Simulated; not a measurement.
# ZnSeO3: a closer look at a trial structure, part 3 of 3

This session takes a relaxed cell of ZnSeO3 and sets out to compute bands, density of states and charges, tighten the relaxation and test it by its phonons.

DFT PBE, scalar-relativistic, plane waves, PAW. Earlier steps stand in the parts before.

## (4) Changed: symmetry.detect false, ecutwfc 29.4 Ry

Contents of input.yaml:

```yaml
crystal:
  lattice:
    - [2.975731819, -2.7358883245, 0.0268314276]
    - [2.975731819, 2.7358883245, 0.0268314276]
    - [-1.2235095089, 0.0, 4.7791713375]
  atoms:
    - { symbol: Zn, position: [0.6301504164, 0.6301504164, 0.7574296551] }
    - { symbol: Se, position: [0.9497440927, 0.9497440927, 0.3990302795] }
    - { symbol: O, position: [0.6652425532, 0.1226631862, 0.621491914] }
    - { symbol: O, position: [0.6848299015, 0.6848299015, 0.1642653073] }
    - { symbol: O, position: [0.1226631862, 0.6652425532, 0.621491914] }
  symmetry: { detect: false }
basis:
  ecutwfc: "29.4 Ry"
kpoints:
  mp_grid: { grid: [6, 6, 6] }
hamiltonian:
  xc: pbe
scf:
  occupations: { method: fixed }
output:
  forces: true
  eigenvalues: true
  stress: true
```

Launch:

```bash
dft run input.yaml --threads 1 --pin off --max-ram 2560MiB --backend cpu --events-out ev --progress --plain --runs-dir out
```

Standard output, shortened:

```text
Warning: basis.ecutwfc = 400.00737781602356 eV is below the records' recommended 420 eV, and the density's cutoff is lower with it unless basis.ecutrho_ratio is high enough to keep the records' density cutoff: compare with a run at a higher cutoff
Warning: RAYON_NUM_THREADS=1 ignored (pool sized by the plan → 1); use --threads N
[...]
Pseudopotentials: kind: paw
Pseudopotential: Zn, paw, valence charge 12, recommended cutoff 420 eV (normal), Zn.paw
Pseudopotential: Se, paw, valence charge 16, recommended cutoff 420 eV (normal), Se.paw
[...]
Fermi energy:    4.014842 eV
[...]
--- Forces (eV/Å), atoms counted from 1 ---
  atom   1  Zn    -0.00285688     0.00000011     0.00346872
  atom   2  Se     0.00215156     0.00000008     0.00045301
  atom   3  O      0.00133163     0.00124736    -0.00009149
  atom   4  O     -0.00197959    -0.00000014    -0.00378286
  atom   5  O      0.00133211    -0.00124713    -0.00009200
[...]
--- Stress (GPa, compression-positive) ---
        0.011133      -0.000000       0.004151
       -0.000000      -0.002207       0.000001
        0.004150       0.000001       0.000134
  P = ⅓ Tr σ = 0.0030 GPa (0.030 kbar)
--- Band table (eV; the first three rows and the last of 112) ---
[... band rows left out ...]
[...]
```

It took 38 s on 1 thread of Intel Xeon at 2.50GHz (Skylake/Cascade Lake), shared host; peak memory 0.46 GiB.

| run | ending | energy change | pressure (GPa) | gap (eV) | force (eV/Å) | cycles | time |
| --- | --- | --- | --- | --- | --- | --- | --- |
| step 3 | converged | 0 | 0.0 | 3.65 | 0.00 | 64 | 4.6 min |
| variant | converged | +5.4 meV/atom | 0.0 | 3.64 | 0.00 | 8 | 38 s |

Changing the use of symmetry and cutoff moves the energy by +5.4 meV/atom. The lower cutoff gives the higher energy: the smaller basis describes the state less well. The log warns that the cutoff is under what these potentials recommend, so the shift is basis error. 

## (5) Linear response at Γ

Contents of input.yaml:

```yaml
crystal:
  lattice:
    - [2.975731819, -2.7358883245, 0.0268314276]
    - [2.975731819, 2.7358883245, 0.0268314276]
    - [-1.2235095089, 0.0, 4.7791713375]
  atoms:
    - { symbol: Zn, position: [0.6301504164, 0.6301504164, 0.7574296551] }
    - { symbol: Se, position: [0.9497440927, 0.9497440927, 0.3990302795] }
    - { symbol: O, position: [0.6652425532, 0.1226631862, 0.621491914] }
    - { symbol: O, position: [0.6848299015, 0.6848299015, 0.1642653073] }
    - { symbol: O, position: [0.1226631862, 0.6652425532, 0.621491914] }
basis:
  ecutwfc: 420
kpoints:
  mp_grid: { grid: [6, 6, 6] }
hamiltonian:
  xc: pbe
scf:
  occupations: { method: fixed }
output:
  eigenvalues: true
phonons:
  method: dfpt
  dielectric: true
  rigid_motions: translations
  eigenvectors: true
```

Launch:

```bash
dft run input.yaml --threads 1 --pin off --max-ram 2560MiB --backend cpu --events-out ev --progress --plain --runs-dir out
```

Standard output:

```text
Warning: RAYON_NUM_THREADS=1 ignored (pool sized by the plan → 1); use --threads N
[... 10 set-up lines as earlier in the session ...]
Crystal: 5 atoms, lattice volume = 77.997 Å³
Basis set: ecut = 420 eV, 1529 PW (Γ), exchange–correlation on 60×60×72 points (8 copies of the dense FFT grid, shifted against one another)
Bands: 28, of which v1, the nominal top of the filled ones, is band 23 counted from 1 (22 counted from 0)
[... 1 set-up line as earlier in the session ...]
k-points: 112 of 216 (irreducible under 1 space group operation, time reversal used)
[... 10 set-up lines as earlier in the session ...]
SCF iter   1: F=—  HF=-10488.218584 eV  |F-HF|=—  |Δ(HF+E_count)|=         —  Δρ=2.68e-3  dr2=4.50e-3  ethr=1.77e-3  ⟨swp⟩=5.0  Hψ=12650  notcnv=0  defer=330
preconditioner: auto → Resta (q_TF=auto, 2.498 Å⁻¹)  ε∞=5.0  [insulator: Δε(μ)=3.625 eV  Ē_g=12.581 eV  n_scr=20 (ndim 8)  ℏωp=25.2 eV  f_vac=0.211  ε∞_Penn≈5.0]
SCF iter   2: F=—  HF=-10488.219317 eV  |F-HF|=—  |Δ(HF+E_count)|=   7.34e-4  Δρ=1.49e-3  dr2=8.96e-4  ethr=9.78e-6  ⟨swp⟩=2.5  Hψ=6757  notcnv=0  defer=336
SCF iter   3: F=—  HF=-10488.219698 eV  |F-HF|=—  |Δ(HF+E_count)|=   3.80e-4  Δρ=6.98e-4  dr2=3.28e-4  ethr=1.95e-6  ⟨swp⟩=2.4  Hψ=4973  notcnv=0  defer=336
SCF iter   4: F=—  HF=-10488.219897 eV  |F-HF|=—  |Δ(HF+E_count)|=   1.99e-4  Δρ=1.66e-4  dr2=2.10e-5  ethr=7.13e-7  ⟨swp⟩=2.0  Hψ=4865  notcnv=0  defer=336
SCF iter   5: F=—  HF=-10488.219910 eV  |F-HF|=—  |Δ(HF+E_count)|=   1.31e-5  Δρ=7.67e-5  dr2=6.75e-6  ethr=4.57e-8  ⟨swp⟩=2.0  Hψ=5547  notcnv=0  defer=113
SCF iter   6: F=—  HF=-10488.219914 eV  |F-HF|=—  |Δ(HF+E_count)|=   3.99e-6  Δρ=3.20e-5  dr2=7.51e-7  ethr=1.47e-8  ⟨swp⟩=2.0  Hψ=4726  notcnv=0  defer=112
SCF iter   7: F=—  HF=-10488.219914 eV  |F-HF|=—  |Δ(HF+E_count)|=   2.96e-7  Δρ=1.93e-5  dr2=2.40e-7  ethr=1.63e-9  ⟨swp⟩=2.0  Hψ=5600  notcnv=0  defer=112
SCF iter   8: F=—  HF=-10488.219914 eV  |F-HF|=—  |Δ(HF+E_count)|=   9.66e-8  Δρ=4.58e-6  dr2=1.92e-8  ethr=5.22e-10  ⟨swp⟩=2.0  Hψ=4733  notcnv=0  defer=112
SCF iter   9: F=—  HF=-10488.219914 eV  |F-HF|=—  |Δ(HF+E_count)|=   3.28e-8  Δρ=3.05e-6  dr2=5.72e-9  ethr=4.17e-11  ⟨swp⟩=2.0  Hψ=4666  notcnv=0  defer=112
SCF iter  10: F=—  HF=-10488.219914 eV  |F-HF|=—  |Δ(HF+E_count)|=  2.89e-10  Δρ=1.45e-6  dr2=1.11e-9  ethr=1.24e-11  ⟨swp⟩=2.0  Hψ=4592  notcnv=0  defer=112
SCF iter  11: F=—  HF=-10488.219914 eV  |F-HF|=—  |Δ(HF+E_count)|=  7.66e-10  Δρ=4.92e-7  dr2=1.56e-10  ethr=2.42e-12  ⟨swp⟩=2.0  Hψ=4567  notcnv=0  defer=112
SCF iter  12: F=-10488.219914 eV  HF=-10488.219914 eV  |F-HF|=4.37e-11  |Δ(HF+E_count)|=  2.27e-10  Δρ=2.95e-7  dr2=6.18e-11  ethr=1.00e-12  ⟨swp⟩=11.1  Hψ=18942  notcnv=0
SCF 1 converged in 12 iterations: F = -10488.219914 eV  dr2 = 6.18e-11
NSCF: frozen V_eff on 3 k-points
DFPT response loops at Γ: preconditioner auto → none (the input reference at scf.mixing.eps_inf says where Resta's filter doesn't serve); β = 0.50; Broyden in place of MSR1
```

Run time: 5.4 min. Hardware: 1 thread of Intel Xeon at 2.50GHz (Skylake/Cascade Lake), shared host.

The run hit its time limit, so its numbers aren't used.

## (6) What came out

What follows sums up all 3 parts.

| quantity | value |
| --- | --- |
| gap | 3.65 eV, indirect on the path |
| Bader charges | Zn +1.33, Se +1.98, O -1.10 e |

What this shows: Of the projected weight, the top eV of the valence band is O 2p (87 %), and the lowest eV of the conduction band Se 4p (48 %) and O 2p (26 %). Bader charges of up to 2.0 e point to polar bonding.
